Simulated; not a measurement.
# ZrH+ (quintet): one geometry, many settings

What do other methods and options give for ZrH+ (quintet) at this geometry, and how long do they take?

Program: an electronic-structure code, Gaussian basis. Level of theory: the settings change from run to run. These are calculated values, not measurements.

19 further runs of the same task are left out: 8 for a known fault of the program, 2 that didn't finish, 9 set aside as unsound or not needed.

## (1) The system

The geometry is a PBE0/def2-TZVP stationary point (not a proven minimum) of the parent state, kept for this charge and spin. No spin-orbit coupling is included. Elements past krypton take def2 core potentials.

2 atoms, charge 1, spin multiplicity 5.

Atoms are counted from 1 here; the program's logs count them from 0.

Bond lengths: Zr1–H2 1.859 Å.

## (2) CCSDT on UHF/def2-mTZVP

Contents of in.yaml:

```yaml
crystal:
  periodic: [false, false, false]
  atoms:
    - {symbol: Zr, position_ang: [0.000000, 0.000000, 0.000000]}
    - {symbol: H, position_ang: [0.000000, 0.000000, 1.858985]}
basis:
  gaussian: {orbitals: def2-mTZVP}
total_charge: 1
magnetization: {spin_polarized: true, initial_magnetization: 4}
correlation: {method: ccsdt, electrons: outside_noble_gas}
```

The run is started by

```
> dft run in.yaml --threads 1 --pin off --events-out ev --progress --plain --max-ram 2393MiB
```

Output, cut to the lines that bear on the results:

```text
Functional definition: HF
  name "HF"
  cite "Fock, Z. Phys. 61, 126 (1930) doi:10.1007/BF01340294"
  parent pbe
[...]
714 factors; integrals over basis functions are off by at most 2.1e-7 eV
[...]
mean field -1271.36728486 eV, -46.7218859550 hartree, gradient 2.5e-6 eV, S^2 6.002174; 39 other end points of the search recorded, 0 dependent functions left out
determinant -1271.36728486 eV, -46.7218859550 hartree, with singles and doubles -1271.60584545 eV, -46.7306528948 hartree
determinant -1271.26792871 eV, -46.7182346838 hartree, with singles and doubles -1271.51605861 eV, -46.7273532894 hartree
determinant -1271.22856855 eV, -46.7167882247 hartree, with singles and doubles -1271.54549539 eV, -46.7284350713 hartree
determinant -1271.21036778 eV, -46.7161193585 hartree, with singles and doubles -1271.48042494 eV, -46.7260437761 hartree
determinant -1271.18868438 eV, -46.7153225083 hartree, with singles and doubles -1271.57121973 eV, -46.7293804231 hartree
determinant -1271.18525082 eV, -46.7151963271 hartree, with singles and doubles -1271.47599839 eV, -46.7258811035 hartree
determinant -1270.57944016 eV, -46.6929331963 hartree, with singles and doubles -1271.82524290 eV, -46.7387156024 hartree
determinant -1270.36760215 eV, -46.6851482930 hartree, with singles and doubles -1270.66032260 eV, -46.6959055709 hartree
[...]
determinant -1271.18868438 eV, -46.7153225083 hartree, with singles and doubles -1271.57384680 eV, -46.7294769663 hartree
determinant -1271.18525082 eV, -46.7151963271 hartree, with singles and doubles -1271.48094058 eV, -46.7260627254 hartree
determinant -1270.57944016 eV, -46.6929331963 hartree, with singles and doubles -1270.80049438 eV, -46.7010567890 hartree
determinant -1271.36728486 eV, -46.7218859550 hartree, with singles and doubles -1271.62074697 eV, -46.7312005158 hartree
determinant -1271.26792871 eV, -46.7182346838 hartree, with singles and doubles -1271.52474703 eV, -46.7276725831 hartree
determinant -1271.22856855 eV, -46.7167882247 hartree, with singles and doubles -1271.59430933 eV, -46.7302289502 hartree
determinant -1271.21036778 eV, -46.7161193585 hartree, with singles and doubles -1271.53561691 eV, -46.7280720436 hartree
determinant -1271.18868438 eV, -46.7153225083 hartree, with singles and doubles -1271.60067784 eV, -46.7304629888 hartree
determinant -1271.18525082 eV, -46.7151963271 hartree, with singles and doubles -1271.53376498 eV, -46.7280039863 hartree
4 core orbitals not correlated: weight in the atoms' cores, before any rotation towards them, 0.997 or more for the frozen orbitals, at most 0.003 for the correlated occupied ones
reference -1271.36728486 eV, -46.7218859550 hartree; 4, 0 occupied and 28, 32 virtual orbitals, 714 factors
second order -0.16345500 eV of doubles, -0.00000000 eV of singles
cycle   1  -0.21115476 eV  change   -4.8e-2 eV  update   2.3e-2
[...]
cycle  43  -0.27181061 eV  change   -1.3e-9 eV  update   1.1e-7
Total energy: -1271.63909547 eV, -46.7318748107 hartree
```

Run time: 12 s. Hardware: 1 thread of Arm Neoverse V1, shared host.

From the report: ⟨S²⟩ of the determinant 6.002 (pure quintet: 6.00); correlation -0.2718 eV; T1 0.145; largest double amplitude 0.49.

## (3) MP2 on ROHF/def2-TZVP

Contents of in.yaml:

```yaml
crystal:
  periodic: [false, false, false]
  atoms:
    - {symbol: Zr, position_ang: [0.000000, 0.000000, 0.000000]}
    - {symbol: H, position_ang: [0.000000, 0.000000, 1.858985]}
basis:
  gaussian: {orbitals: def2-TZVP}
total_charge: 1
magnetization: {spin_polarized: false, initial_magnetization: 4}
correlation: {method: mp2, electrons: outside_noble_gas}
output: {forces: true}
```

The command is unchanged.

Output, cut to the lines that bear on the results:

```text
Functional definition: HF
  name "HF"
  cite "Fock, Z. Phys. 61, 126 (1930) doi:10.1007/BF01340294"
  parent pbe
[...]
416 factors; integrals over basis functions are off by at most 1.3e-3 eV
[...]
mean field -1271.47653506 eV, -46.7259008256 hartree, gradient 2.5e-6 eV, S^2 6.000000; 21 other end points of the search recorded, 0 dependent functions left out
[...]
4 core orbitals not correlated: weight in the atoms' cores, before any rotation towards them, 0.997 or more for the frozen orbitals, at most 0.003 for the correlated occupied ones
reference -1271.47653506 eV, -46.7259008256 hartree; 4, 0 occupied and 38, 42 virtual orbitals, 416 factors
second order -0.42502415 eV of doubles, -0.00001473 eV of singles
[...]
Total energy: -1271.90157394 eV, -46.7415207164 hartree
Atom 0 at     0.000000     0.000000     0.000000 Å, force     0.000000    -0.000000    -2.123527 eV/Å
Atom 1 at     0.000000     0.000000     1.858985 Å, force    -0.000000     0.000000     2.123527 eV/Å
Dipole moment:    -0.000000     0.000000     0.062316 e Å
```

Wall time 2.4 s (1 thread of Arm Neoverse V1, shared host).

## (4) MRCISD+Q(relaxed)(4,5)/def2-mTZVP

Contents of in.yaml:

```yaml
crystal:
  periodic: [false, false, false]
  atoms:
    - {symbol: Zr, position_ang: [0.000000, 0.000000, 0.000000]}
    - {symbol: H, position_ang: [0.000000, 0.000000, 1.858985]}
basis:
  gaussian: {orbitals: def2-mTZVP}
total_charge: 1
magnetization: {spin_polarized: false, initial_magnetization: 4}
correlation: {method: fic_mrcisd_q_relaxed, electrons: outside_noble_gas, active_space: {window: {electrons: 4, orbitals: 5}, states: [{multiplicity: 5, weights: [0.5, 1, 1, 1]}]}}
```

Launched as before.

Output, cut to the lines that bear on the results:

```text
Functional definition: HF
  name "HF"
  cite "Fock, Z. Phys. 61, 126 (1930) doi:10.1007/BF01340294"
  parent pbe
[...]
714 factors; integrals over basis functions are off by at most 2.1e-7 eV
[...]
mean field -1271.32447984 eV, -46.7203128993 hartree, gradient 3.1e-6 eV, S^2 6.000000; 25 other end points of the search recorded, 0 dependent functions left out
reference -1271.22771331 eV, -46.7167567951 hartree; 8, 4 occupied and 28, 32 virtual orbitals, 714 factors
state -1271.13316902 eV, -46.7132823565 hartree
state -1271.10072071 eV, -46.7120899031 hartree
state -1271.08608206 eV, -46.7115519425 hartree
state -1271.08608206 eV, -46.7115519425 hartree
contracted CI cycle   1: correlation 0.00000000 eV, 0.0000000000 hartree, residual 3.23e0 eV
contracted CI cycle   2: correlation -0.30288754 eV, -0.0111309119 hartree, residual 7.17e-1 eV
[...]
contracted CI cycle  15: correlation -0.39438729 eV, -0.0144934655 hartree, residual 4.43e-3 eV
contracted CI cycle  16: correlation -0.39438764 eV, -0.0144934785 hartree, residual 2.47e-3 eV
contracted CI cycle  17: correlation -0.39438780 eV, -0.0144934844 hartree, residual 2.32e-3 eV
contracted CI cycle  18: correlation -0.39438794 eV, -0.0144934894 hartree, residual 2.48e-3 eV
contracted CI cycle  19: correlation -0.39438802 eV, -0.0144934923 hartree, residual 1.51e-3 eV
contracted CI cycle  20: correlation -0.39438803 eV, -0.0144934929 hartree, residual 6.30e-4 eV
contracted CI cycle  21: correlation -0.39438804 eV, -0.0144934931 hartree, residual 2.77e-4 eV
contracted CI cycle  22: correlation -0.39438804 eV, -0.0144934931 hartree, residual 1.59e-4 eV
state -1271.08608206 eV, -46.7115519425 hartree; corrected -1271.60217797 eV, -46.7305181175 hartree
state -1271.08608206 eV, -46.7115519425 hartree; corrected -1271.60217797 eV, -46.7305181175 hartree
Total energy: -1271.59234867 eV, -46.7301568974 hartree
```

It took 5 s on 1 thread of Arm Neoverse V1, shared host.

From the report: 3 determinants; active occupations (of the averaged states) 1.00, 0.86, 0.71, 0.71, 0.71.

## (5) All runs side by side

Where basis and cores are those of an earlier FCI/def2-TZVP run (-1272.0650 eV), and the state is the same kind, the miss against it is given.

```tsv
level	correlated	functions	energy (eV)	from FCI (meV)	time
CCSDT on UHF/def2-mTZVP	outside noble gas	36	-1271.6391		12 s
MP2 on ROHF/def2-TZVP	outside noble gas	46	-1271.9016	163.4	2.4 s
MRCISD+Q(relaxed)(4,5)/def2-mTZVP (mean of several states)	outside noble gas	36	-1271.5923		5 s
```

## (6) Results

```
quantity                          value
    runs                              3
quickest   MP2 on ROHF/def2-TZVP, 2.4 s
 slowest  CCSDT on UHF/def2-mTZVP, 12 s
```

In words: Total energies in different bases, with other cores or another treatment of relativity can't be set against each other. CCSDT on UHF/def2-mTZVP took 5 times as long as MP2 on ROHF/def2-TZVP; the jobs differ in more than the method.
